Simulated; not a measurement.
# GaH3 (quintet): correlated methods under varied settings

What do other methods and options give for GaH3 (quintet) at this geometry, and how long do they take?

Program: an electronic-structure code, Gaussian basis. Level of theory: the settings change from run to run. These are calculated values, not measurements.

25 further runs of the same task are left out: 5 for a known fault of the program, 7 that didn't finish, 13 set aside as unsound or not needed.

**1. The system**

The geometry is a PBE0/def2-TZVP stationary point (not a proven minimum) of the parent state, kept for this charge and spin. No spin-orbit coupling is included. The filled d shell of Ga may be among the frozen orbitals whatever the setting's name suggests; the logs give the count.

4 atoms, charge 0, spin multiplicity 5.

Atoms are counted from 1 here; the program's logs count them from 0.

Bond lengths: Ga1–H2 1.585 Å, Ga1–H3 1.955 Å, Ga1–H4 1.955 Å, H3–H4 0.811 Å. Angles: H2–Ga1–H3 100.5°, H2–Ga1–H4 100.5°, H3–Ga1–H4 23.9°, Ga1–H3–H4 78.0°, Ga1–H4–H3 78.0°.

**2. CCSD/cc-pVDZ**

in.yaml reads:

```yaml
crystal:
  periodic: [false, false, false]
  atoms:
    - {symbol: Ga, position_ang: [0.000000, 0.027726, -0.045695]}
    - {symbol: H, position_ang: [0.000000, -1.477599, -0.541473]}
    - {symbol: H, position_ang: [0.405418, -0.220158, 1.851181]}
    - {symbol: H, position_ang: [-0.405418, -0.220158, 1.851181]}
basis:
  gaussian: {orbitals: cc-pVDZ}
magnetization: {spin_polarized: true, initial_magnetization: 4}
hamiltonian: {xc: {name: r2SCAN}}
correlation: {method: ccsd, electrons: outside_noble_gas}
scf: {lower_state_search: off}
```

On the command line:

```bash
$ dft run in.yaml --threads 1 --pin off --events-out ev --progress --plain --max-ram 2393MiB
```

What it wrote, shortened:

```text
Functional definition: r2SCAN
  name "r2SCAN"
  cite "Furness, Kaplan, Ning, Perdew & Sun, J. Phys. Chem. Lett. 11, 8208 (2020) doi:10.1021/acs.jpclett.0c02405"
  cite "Furness, Kaplan, Ning, Perdew & Sun, J. Phys. Chem. Lett. 11, 9248 (2020) doi:10.1021/acs.jpclett.0c03077"
  parent r2scan
[...]
452 factors; integrals over basis functions are off by at most 9.1e-4 eV
[...]
mean field -52414.71534255 eV, -1926.2052608684 hartree, gradient 8.2e-6 eV, S^2 6.003746; 0 other end points of the search recorded, 0 dependent functions left out
14 core orbitals not correlated: weight in the atoms' cores, before any rotation towards them, 0.994 or more for the frozen orbitals, at most 0.003 for the correlated occupied ones
reference -52370.44596820 eV, -1924.5783913682 hartree; 5, 1 occupied and 23, 27 virtual orbitals, 452 factors
second order -1.40592134 eV of doubles, -0.18047705 eV of singles
cycle   1  -1.86472287 eV  change   -2.8e-1 eV  update   4.4e-2
[...]
cycle  12  -1.98621090 eV  change    1.7e-6 eV  update   3.6e-6
Total energy: -52372.43217910 eV, -1924.6513832724 hartree
Checks for a lower state left out: stability, starts, cluster_reference, orbital_swaps, neighbouring_geometries, increment
```

Run time: 0.93 s. Hardware: 1 thread of Intel Xeon 6975P-C, shared host.

From the report: ⟨S²⟩ of the determinant 6.004 (pure quintet: 6.00); correlation -1.9862 eV; T1 0.039; largest double amplitude 0.05. The orbitals are Kohn-Sham ones, so correlation energy and T1 don't compare with those on Hartree-Fock orbitals.

**3. CCSD on UHF/cc-pVDZ**

in.yaml: that of step 2 with these lines changed.

```diff
@@ -10,4 +10,3 @@
 magnetization: {spin_polarized: true, initial_magnetization: 4}
-hamiltonian: {xc: {name: r2SCAN}}
 correlation: {method: ccsd, electrons: outside_noble_gas}
-scf: {lower_state_search: off}
+output: {forces: true}
```

Same command.

What it wrote, shortened:

```text
Functional definition: HF
  name "HF"
  cite "Fock, Z. Phys. 61, 126 (1930) doi:10.1007/BF01340294"
  parent pbe
[...]
452 factors; integrals over basis functions are off by at most 9.1e-4 eV
[...]
mean field -52371.03362026 eV, -1924.5999871830 hartree, gradient 7.5e-6 eV, S^2 6.003938; 2 other end points of the search recorded, 0 dependent functions left out
determinant -52371.03362026 eV, -1924.5999871830 hartree, with singles and doubles -52372.69694798 eV, -1924.6611133491 hartree
determinant -52369.37422980 eV, -1924.5390057082 hartree, with singles and doubles -52370.96526271 eV, -1924.5974750895 hartree
determinant -52368.57598598 eV, -1924.5096707892 hartree, with singles and doubles -52370.28926662 eV, -1924.5726326912 hartree
14 core orbitals not correlated: weight in the atoms' cores, before any rotation towards them, 0.994 or more for the frozen orbitals, at most 0.003 for the correlated occupied ones
reference -52371.03362026 eV, -1924.5999871830 hartree; 5, 1 occupied and 23, 27 virtual orbitals, 452 factors
second order -1.24130644 eV of doubles, -0.00000000 eV of singles
cycle   1  -1.66320696 eV  change    1.2e-4 eV  update   3.7e-4
[...]
cycle   9  -1.66323412 eV  change    4.3e-7 eV  update   7.3e-7
[...]
Total energy: -52372.69685439 eV, -1924.6611099097 hartree
Atom 0 at     0.000000     0.027726    -0.045695 Å, force    -0.000000     3.735703    -1.796568 eV/Å
Atom 1 at     0.000000    -1.477599    -0.541473 Å, force     0.000000    -3.330096    -1.055272 eV/Å
Atom 2 at     0.405418    -0.220158     1.851181 Å, force    -0.481544    -0.202804     1.425920 eV/Å
Atom 3 at    -0.405418    -0.220158     1.851181 Å, force     0.481544    -0.202804     1.425920 eV/Å
Dipole moment:    -0.000000    -0.406432     0.350611 e Å
```

Run time: 1.3 s. Hardware: 1 thread of Intel Xeon 6975P-C, shared host.

From the report: ⟨S²⟩ of the determinant 6.004 (pure quintet: 6.00); correlation -1.6632 eV; T1 0.017; largest double amplitude 0.05.

**4. NEVPT4(SD)(6,5)/cc-pVDZ**

in.yaml: that of step 3 with these lines changed.

```diff
@@ -9,4 +9,4 @@
   gaussian: {orbitals: cc-pVDZ}
-magnetization: {spin_polarized: true, initial_magnetization: 4}
-correlation: {method: ccsd, electrons: outside_noble_gas}
-output: {forces: true}
+magnetization: {spin_polarized: false, initial_magnetization: 4}
+correlation: {method: fic_nevpt4_sd, electrons: outside_noble_gas, active_space: {window: {electrons: 6, orbitals: 5}, states: [{multiplicity: 5, weights: [1, 1, 1, 1]}], root: 1}}
+scf: {lower_state_search: light}
```

Same command.

What it wrote, shortened:

```text
Functional definition: HF
  name "HF"
  cite "Fock, Z. Phys. 61, 126 (1930) doi:10.1007/BF01340294"
  parent pbe
[...]
825 factors; integrals over basis functions are off by at most 1.6e-7 eV
[...]
mean field -52370.97261362 eV, -1924.5977452304 hartree, gradient 3.4e-6 eV, S^2 6.000000; 2 other end points of the search recorded, 0 dependent functions left out
reference -52370.97261362 eV, -1924.5977452304 hartree; 19, 15 occupied and 23, 27 virtual orbitals, 825 factors
state -52369.55703230 eV, -1924.5457235765 hartree
state -52365.11223211 eV, -1924.3823801822 hartree
state -52360.37263671 eV, -1924.2082032637 hartree
state -52359.61707068 eV, -1924.1804367243 hartree
state -52369.55703230 eV, -1924.5457235765 hartree; corrected -52372.64390861 eV, -1924.6591641882 hartree
state -52365.11223211 eV, -1924.3823801822 hartree; corrected -52368.76365204 eV, -1924.5165673894 hartree
state -52360.37263671 eV, -1924.2082032637 hartree; corrected -52705.16716977 eV, -1936.8791686438 hartree
state -52359.61707068 eV, -1924.1804367243 hartree; corrected 9159930.61789298 eV, 336621.2413835956 hartree
WARN: the results are in doubt because a perturber of the state at -52360.37263671 eV, -1924.2082032637 hartree has the amplitude 34.52; its orbitals belong in the active space
[...]
Total energy: -52368.76365204 eV, -1924.5165673894 hartree
In doubt: a perturber of the state at -52360.37263671 eV, -1924.2082032637 hartree has the amplitude 34.52; its orbitals belong in the active space
In doubt: a perturber of the state at -52359.61707068 eV, -1924.1804367243 hartree has the amplitude 39209.19; its orbitals belong in the active space
```

Wall time 1.1 s (1 thread of Intel Xeon 6975P-C, shared host).

From the report: 4 determinants; active occupations (of the averaged states) 1.25, 1.25, 1.25, 1.25, 1.00. The program marks this result as in doubt; its last lines say why.

**5. MRCISD+Q(6,5)/6-31G**

in.yaml reads:

```yaml
crystal:
  periodic: [false, false, false]
  atoms:
    - {symbol: Ga, position_ang: [0.000000, 0.027726, -0.045695]}
    - {symbol: H, position_ang: [0.000000, -1.477599, -0.541473]}
    - {symbol: H, position_ang: [0.405418, -0.220158, 1.851181]}
    - {symbol: H, position_ang: [-0.405418, -0.220158, 1.851181]}
basis:
  gaussian: {orbitals: 6-31G}
magnetization: {spin_polarized: false, initial_magnetization: 4}
correlation: {method: fic_mrcisd_q, electrons: valence, active_space: {window: {electrons: 6, orbitals: 5}}}
scf: {lower_state_search: light}
```

Same command.

What it wrote, shortened:

```text
Functional definition: HF
  name "HF"
  cite "Fock, Z. Phys. 61, 126 (1930) doi:10.1007/BF01340294"
  parent pbe
[...]
348 factors; integrals over basis functions are off by at most 1.1e-3 eV
[...]
mean field -52362.37928903 eV, -1924.2819463766 hartree, gradient 2.1e-6 eV, S^2 6.000000; 0 other end points of the search recorded, 0 dependent functions left out
reference -52362.37928903 eV, -1924.2819463766 hartree; 19, 15 occupied and 16, 20 virtual orbitals, 348 factors
state -52362.37928903 eV, -1924.2819463766 hartree
contracted CI cycle   1: correlation 0.00000000 eV, 0.0000000000 hartree, residual 3.20e1 eV
contracted CI cycle   2: correlation -4.65391440 eV, -0.1710281997 hartree, residual 4.08e0 eV
contracted CI cycle   3: correlation -4.84318127 eV, -0.1779836288 hartree, residual 1.30e0 eV
contracted CI cycle   4: correlation -4.86213322 eV, -0.1786801002 hartree, residual 3.81e-1 eV
contracted CI cycle   5: correlation -4.86385568 eV, -0.1787433995 hartree, residual 1.09e-1 eV
contracted CI cycle   6: correlation -4.86398561 eV, -0.1787481741 hartree, residual 2.99e-2 eV
contracted CI cycle   7: correlation -4.86399761 eV, -0.1787486152 hartree, residual 7.17e-3 eV
contracted CI cycle   8: correlation -4.86399835 eV, -0.1787486424 hartree, residual 2.62e-3 eV
contracted CI cycle   9: correlation -4.86399843 eV, -0.1787486454 hartree, residual 8.29e-4 eV
state -52362.37928903 eV, -1924.2819463766 hartree; corrected -52367.43244570 eV, -1924.4676464587 hartree
Total energy: -52367.43244570 eV, -1924.4676464587 hartree
```

It took 0.72 s on 1 thread of Intel Xeon 6975P-C, shared host.

From the report: 4 determinants; active occupations 2.00, 1.00, 1.00, 1.00, 1.00.

**6. CASCI(6,6)/cc-pVDZ**

in.yaml: that of step 5 with these lines changed.

```diff
@@ -8,5 +8,5 @@
 basis:
-  gaussian: {orbitals: 6-31G}
+  gaussian: {orbitals: cc-pVDZ}
 magnetization: {spin_polarized: false, initial_magnetization: 4}
-correlation: {method: fic_mrcisd_q, electrons: valence, active_space: {window: {electrons: 6, orbitals: 5}}}
-scf: {lower_state_search: light}
+correlation: {active_space: {window: {electrons: 6, orbitals: 6}, fixed_orbitals: true, states: [{multiplicity: 5, weights: [1, 1, 0.5, 1]}]}}
+scf: {lower_state_search: off}
```

The command is unchanged.

What it wrote, shortened:

```text
Functional definition: HF
  name "HF"
  cite "Fock, Z. Phys. 61, 126 (1930) doi:10.1007/BF01340294"
  parent pbe
[...]
825 factors; integrals over basis functions are off by at most 1.6e-7 eV
[...]
mean field -52370.97261362 eV, -1924.5977452304 hartree, gradient 3.4e-6 eV, S^2 6.000000; 0 other end points of the search recorded, 0 dependent functions left out
reference -52370.97261362 eV, -1924.5977452304 hartree; 19, 15 occupied and 23, 27 virtual orbitals, 825 factors
state -52370.98351014 eV, -1924.5981456701 hartree
state -52368.70800876 eV, -1924.5145225368 hartree
state -52366.28222406 eV, -1924.4253765933 hartree
state -52363.36738643 eV, -1924.3182582862 hartree
Total energy: -52367.48571925 eV, -1924.4696042256 hartree
Checks for a lower state left out: stability, starts, cluster_reference, orbital_swaps, neighbouring_geometries, increment
```

It took 0.45 s on 1 thread of Intel Xeon 6975P-C, shared host.

From the report: 26 determinants; active occupations (of the averaged states) 1.76, 1.22, 0.95, 0.86, 0.72, 0.50.

(Continued in part 2 of 2.)
